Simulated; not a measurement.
# CH₄BBrO: single points with varied inputs

How do the results and run time of CH₄BBrO respond when the settings are drawn wide?

The runs use an electronic-structure code, Gaussian basis; the settings change from run to run.

## (1) The geometry

The structure was relaxed beforehand with PBE0-D4 in a triple-zeta def2 set.

8 atoms, charge 0, spin multiplicity 1.

Atoms are counted from 1 here; the program's logs count them from 0.

Bond lengths: B1–C2 1.550 Å, B1–Br4 2.177 Å, B1–H5 1.193 Å, B1–H6 1.194 Å, C2–O3 1.317 Å, C2–H7 1.090 Å, O3–H8 0.965 Å. Angles: C2–B1–Br4 72.4°, C2–B1–H5 117.3°, C2–B1–H6 116.8°, Br4–B1–H5 108.6°, Br4–B1–H6 106.4°, H5–B1–H6 121.8°, B1–C2–O3 122.2°, B1–C2–H7 122.0°, O3–C2–H7 115.4°, C2–O3–H8 111.6°.

As a file:

```
B    -0.2250    1.0507   -0.2405
C     0.1241   -0.3256    0.3802
O     1.2580   -0.9440    0.1217
Br   -1.3853   -0.4612   -1.2936
H     0.5634    1.5234   -1.0008
H    -1.0107    1.7261    0.3528
H    -0.4923   -0.7830    1.1544
H     1.2600   -1.8435    0.4701
```

## (2) B3LYP5/aug-cc-pVDZ

This run has a grid of angular degree 23.

The input, in.yaml:

```yaml
crystal:
  periodic: [false, false, false]
  atoms:
    - {symbol: B, position_ang: [-0.224964, 1.050704, -0.240526]}
    - {symbol: C, position_ang: [0.124052, -0.325628, 0.380177]}
    - {symbol: O, position_ang: [1.258026, -0.944030, 0.121693]}
    - {symbol: Br, position_ang: [-1.385295, -0.461196, -1.293632]}
    - {symbol: H, position_ang: [0.563351, 1.523420, -1.000766]}
    - {symbol: H, position_ang: [-1.010722, 1.726130, 0.352782]}
    - {symbol: H, position_ang: [-0.492341, -0.783014, 1.154372]}
    - {symbol: H, position_ang: [1.259993, -1.843486, 0.470099]}
basis:
  gaussian: {orbitals: aug-cc-pVDZ, final_grid: {core_spheres: 8, valence_spheres: 7, degree: 23}}
hamiltonian: {xc: {name: B3LYP5}}
```

Run with:

```bash
dft run in.yaml --threads 2 --pin off --events-out ev --progress --plain --max-ram 4352MiB
```

The program printed:

```text
Functional definition: B3LYP5
  name "B3LYP5"
  cite "Stephens, Devlin, Chabalowski & Frisch, J. Phys. Chem. 98, 11623 (1994) doi:10.1021/j100096a001"
  cite "Becke, Phys. Rev. A 38, 3098 (1988) doi:10.1103/PhysRevA.38.3098"
  cite "Lee, Yang & Parr, Phys. Rev. B 37, 785 (1988) doi:10.1103/PhysRevB.37.785"
  cite "Vosko, Wilk & Nusair, Can. J. Phys. 58, 1200 (1980) doi:10.1139/p80-159"
  parameter a0 = 0.2
  parameter ax = 0.72
  parameter ac = 0.81
  exchange = (1 - a0 - ax)*slater_x + ax*b88_x + a0*exact_x
  correlation = (1 - ac)*vwn5_c + ac*lyp_c
1331 factors; their error is unknown
mean field evaluation 1: about -73856.5992 eV, gradient 6.1e1 eV
mean field evaluation 2: about -73841.4616 eV, gradient 9.9e1 eV
mean field evaluation 4: about -73865.6766 eV, gradient 1.0e1 eV
mean field evaluation 8: about -73866.0381 eV, gradient 1.7e-1 eV
mean field evaluation 16: about -73866.0382 eV, gradient 4.3e-5 eV
mean field -73866.03815297 eV, -2714.5268339229 hartree, gradient 4.3e-5 eV, S^2 0.000000; 0 other end points of the search recorded, 0 dependent functions left out
reference -73866.03844786 eV, -2714.5268447596 hartree; 29, 29 occupied and 112, 112 virtual orbitals, 1331 factors
Total energy: -73866.03844786 eV, -2714.5268447596 hartree
```

Run time: 1.7 s. Hardware: 2 threads of Arm Neoverse V2, shared host; peak memory 0.27 GiB.

## (3) PBE-QIDH/6-31G

Set apart from the defaults: coordinates scaled by 1.12.

The input, in.yaml:

```yaml
crystal:
  periodic: [false, false, false]
  atoms:
    - {symbol: B, position_ang: [-0.251960, 1.176789, -0.269389]}
    - {symbol: C, position_ang: [0.138938, -0.364703, 0.425799]}
    - {symbol: O, position_ang: [1.408989, -1.057313, 0.136296]}
    - {symbol: Br, position_ang: [-1.551531, -0.516539, -1.448867]}
    - {symbol: H, position_ang: [0.630953, 1.706231, -1.120858]}
    - {symbol: H, position_ang: [-1.132008, 1.933265, 0.395116]}
    - {symbol: H, position_ang: [-0.551421, -0.876975, 1.292896]}
    - {symbol: H, position_ang: [1.411192, -2.064704, 0.526511]}
basis:
  gaussian: {orbitals: 6-31G}
hamiltonian: {xc: {name: PBE-QIDH}}
```

Launched as before.

The program printed, cut to the lines that bear on the results:

```text
Functional definition: PBE-QIDH
  name "PBE-QIDH"
  cite "Brémond, Sancho-García, Pérez-Jiménez & Adamo, J. Chem. Phys. 141, 031101 (2014) doi:10.1063/1.4890314"
  cite "Perdew, Burke & Ernzerhof, Phys. Rev. Lett. 77, 3865 (1996) doi:10.1103/PhysRevLett.77.3865"
[...]
715 factors; integrals over basis functions are off by at most 4.4e-4 eV
[...]
mean field -73827.95049372 eV, -2713.1271382622 hartree, gradient 5.6e-6 eV, S^2 0.000000; 0 other end points of the search recorded, 0 dependent functions left out
12 core orbitals not correlated: weight in the atoms' cores, before any rotation towards them, 1.000 or more for the frozen orbitals, at most 0.000 for the correlated occupied ones
reference -73827.95050214 eV, -2713.1271385714 hartree; 17, 17 occupied and 35, 35 virtual orbitals, 715 factors
second order -14.55303557 eV of doubles, -0.00000000 eV of singles
Total energy: -73832.80151399 eV, -2713.3054099690 hartree
```

It took 1.3 s on 2 threads of Arm Neoverse V2, shared host.

## (4) B2GP-PLYP/cc-pVTZ

Options: atoms shaken by 0.03 Å, density fitting with cc-pVTZ-jkfit.

The input, in.yaml:

```yaml
crystal:
  periodic: [false, false, false]
  atoms:
    - {symbol: B, position_ang: [-0.174351, 1.010724, -0.276399]}
    - {symbol: C, position_ang: [0.135933, -0.337629, 0.389043]}
    - {symbol: O, position_ang: [1.274344, -0.907927, 0.191082]}
    - {symbol: Br, position_ang: [-1.355563, -0.487675, -1.296131]}
    - {symbol: H, position_ang: [0.600370, 1.506505, -0.980953]}
    - {symbol: H, position_ang: [-1.048735, 1.729328, 0.371469]}
    - {symbol: H, position_ang: [-0.533207, -0.770353, 1.192453]}
    - {symbol: H, position_ang: [1.256829, -1.850985, 0.454425]}
basis:
  gaussian: {orbitals: cc-pVTZ, fitting: {mean_field: cc-pVTZ-jkfit}}
hamiltonian: {xc: {name: B2GP-PLYP}}
output: {forces: true}
```

Same command.

The program printed, cut to the lines that bear on the results:

```text
Functional definition: B2GP-PLYP
  name "B2GP-PLYP"
  cite "Karton, Tarnopolsky, Lamère, Schatz & Martin, J. Phys. Chem. A 112, 12868 (2008) doi:10.1021/jp801805p"
  cite "Becke, Phys. Rev. A 38, 3098 (1988) doi:10.1103/PhysRevA.38.3098"
  cite "Lee, Yang & Parr, Phys. Rev. B 37, 785 (1988) doi:10.1103/PhysRevB.37.785"
[...]
564 factors; integrals over basis functions are off by at most 6.9e-1 eV
[...]
mean field -73846.91096631 eV, -2713.8239227778 hartree, gradient 2.1e-6 eV, S^2 0.000000; 0 other end points of the search recorded, 0 dependent functions left out
12 core orbitals not correlated: weight in the atoms' cores, before any rotation towards them, 1.000 or more for the frozen orbitals, at most 0.000 for the correlated occupied ones
reference -73846.91107784 eV, -2713.8239268764 hartree; 17, 17 occupied and 160, 160 virtual orbitals, 564 factors
second order -23.36330939 eV of doubles, -0.00000000 eV of singles
[...]
Total energy: -73855.32186922 eV, -2714.1330177585 hartree
Atom 0 at    -0.174351     1.010724    -0.276399 Å, force    -2.177245     1.396129     1.669250 eV/Å
Atom 1 at     0.135933    -0.337629     0.389043 Å, force    -1.788138     0.388704     1.463271 eV/Å
Atom 2 at     1.274344    -0.907927     0.191082 Å, force     1.160888    -1.883680    -0.160970 eV/Å
Atom 3 at    -1.355563    -0.487675    -1.296131 Å, force    -0.098104    -0.171093    -0.315025 eV/Å
Atom 4 at     0.600370     1.506505    -0.980953 Å, force     0.434984     0.163665    -0.442331 eV/Å
Atom 5 at    -1.048735     1.729328     0.371469 Å, force     1.427806    -1.054796    -1.075905 eV/Å
Atom 6 at    -0.533207    -0.770353     1.192453 Å, force     0.881139     0.422158    -1.072433 eV/Å
Atom 7 at     1.256829    -1.850985     0.454425 Å, force     0.158670     0.738913    -0.065855 eV/Å
Dipole moment:     0.265773    -0.643927     0.476077 e Å
```

It took 9 s on 2 threads of Arm Neoverse V2, shared host; peak memory 0.51 GiB.

Largest force 3.078 eV/Å, dipole 4.05 D.

## (5) revPBE0/pcseg-2

This run has charge +1, multiplicity 2, restricted open-shell orbitals, D3(BJ) with three-body dispersion.

The input, in.yaml:

```yaml
crystal:
  periodic: [false, false, false]
  atoms:
    - {symbol: B, position_ang: [-0.224964, 1.050704, -0.240526]}
    - {symbol: C, position_ang: [0.124052, -0.325628, 0.380177]}
    - {symbol: O, position_ang: [1.258026, -0.944030, 0.121693]}
    - {symbol: Br, position_ang: [-1.385295, -0.461196, -1.293632]}
    - {symbol: H, position_ang: [0.563351, 1.523420, -1.000766]}
    - {symbol: H, position_ang: [-1.010722, 1.726130, 0.352782]}
    - {symbol: H, position_ang: [-0.492341, -0.783014, 1.154372]}
    - {symbol: H, position_ang: [1.259993, -1.843486, 0.470099]}
basis:
  gaussian: {orbitals: pcseg-2}
total_charge: 1
magnetization: {spin_polarized: false, initial_magnetization: 1}
hamiltonian: {xc: {name: revPBE0}, dispersion: d3bjatm}
output: {forces: true}
```

Same command.

The program printed, cut to the lines that bear on the results:

```text
Functional definition: revPBE0
  name "revPBE0"
  cite "Zhang & Yang, Phys. Rev. Lett. 80, 890 (1998) doi:10.1103/PhysRevLett.80.890"
  cite "Adamo & Barone, J. Chem. Phys. 110, 6158 (1999) doi:10.1063/1.478522"
  cite "Perdew, Burke & Ernzerhof, Phys. Rev. Lett. 77, 3865 (1996) doi:10.1103/PhysRevLett.77.3865"
[...]
1102 factors; their error is unknown
[...]
mean field -73857.40310954 eV, -2714.2095019296 hartree, gradient 1.4e-5 eV, S^2 0.750000; 6 other end points of the search recorded, 0 dependent functions left out
[...]
reference -73857.40314958 eV, -2714.2095034013 hartree; 29, 28 occupied and 160, 161 virtual orbitals, 1102 factors
Total energy: -73857.74469773 eV, -2714.2220550642 hartree
Atom 0 at    -0.224964     1.050704    -0.240526 Å, force     0.400165    -0.886798    -0.346231 eV/Å
Atom 1 at     0.124052    -0.325628     0.380177 Å, force     1.629674    -0.850978     1.337363 eV/Å
Atom 2 at     1.258026    -0.944030     0.121693 Å, force    -1.273474     0.673352    -0.229662 eV/Å
Atom 3 at    -1.385295    -0.461196    -1.293632 Å, force    -0.355931     0.606022    -0.671623 eV/Å
Atom 4 at     0.563351     1.523420    -1.000766 Å, force    -0.187996     0.347667    -0.375308 eV/Å
Atom 5 at    -1.010722     1.726130     0.352782 Å, force    -0.406721     0.285548     0.063864 eV/Å
Atom 6 at    -0.492341    -0.783014     1.154372 Å, force    -0.044823    -0.041949    -0.026023 eV/Å
Atom 7 at     1.259993    -1.843486     0.470099 Å, force     0.239105    -0.132864     0.247620 eV/Å
Dipole moment:     0.167934    -0.273644     0.562467 e Å
```

Wall time 17 s (2 threads of Arm Neoverse V2, shared host); peak memory 0.67 GiB.

Largest force 2.273 eV/Å.

## (6) PBE0/def2-TZVP

Changes to in.yaml since step 5:

```diff
@@ -12,6 +12,4 @@
 basis:
-  gaussian: {orbitals: pcseg-2}
-total_charge: 1
-magnetization: {spin_polarized: false, initial_magnetization: 1}
-hamiltonian: {xc: {name: revPBE0}, dispersion: d3bjatm}
+  gaussian: {orbitals: def2-TZVP}
+hamiltonian: {xc: {name: PBE0}}
 output: {forces: true}
```

Same command.

The program printed, cut to the lines that bear on the results:

```text
Functional definition: PBE0
  name "PBE0"
  cite "Adamo & Barone, J. Chem. Phys. 110, 6158 (1999) doi:10.1063/1.478522"
  cite "Perdew, Burke & Ernzerhof, Phys. Rev. Lett. 77, 3865 (1996) doi:10.1103/PhysRevLett.77.3865"
  parent pbe
[...]
1089 factors; their error is unknown
[...]
mean field -73860.32943059 eV, -2714.3170422448 hartree, gradient 3.4e-5 eV, S^2 0.000000; 0 other end points of the search recorded, 0 dependent functions left out
[...]
reference -73860.32945889 eV, -2714.3170432848 hartree; 29, 29 occupied and 136, 136 virtual orbitals, 1089 factors
Total energy: -73860.32945889 eV, -2714.3170432848 hartree
Atom 0 at    -0.224964     1.050704    -0.240526 Å, force    -0.002282     0.003595    -0.000843 eV/Å
Atom 1 at     0.124052    -0.325628     0.380177 Å, force    -0.006062     0.000982    -0.006392 eV/Å
Atom 2 at     1.258026    -0.944030     0.121693 Å, force     0.006478    -0.003627     0.003800 eV/Å
Atom 3 at    -1.385295    -0.461196    -1.293632 Å, force    -0.000821     0.001392     0.002624 eV/Å
Atom 4 at     0.563351     1.523420    -1.000766 Å, force    -0.001276     0.000499     0.001550 eV/Å
Atom 5 at    -1.010722     1.726130     0.352782 Å, force     0.001305     0.000437    -0.001571 eV/Å
Atom 6 at    -0.492341    -0.783014     1.154372 Å, force     0.000717    -0.000842     0.000274 eV/Å
Atom 7 at     1.259993    -1.843486     0.470099 Å, force     0.001941    -0.002435     0.000558 eV/Å
Dipole moment:     0.219924    -0.607115     0.501798 e Å
```

Wall time 3 s (2 threads of Arm Neoverse V2, shared host); peak memory 0.36 GiB.

Largest force 0.009 eV/Å, dipole 3.93 D.

(Part 1 of 2 ends here.)
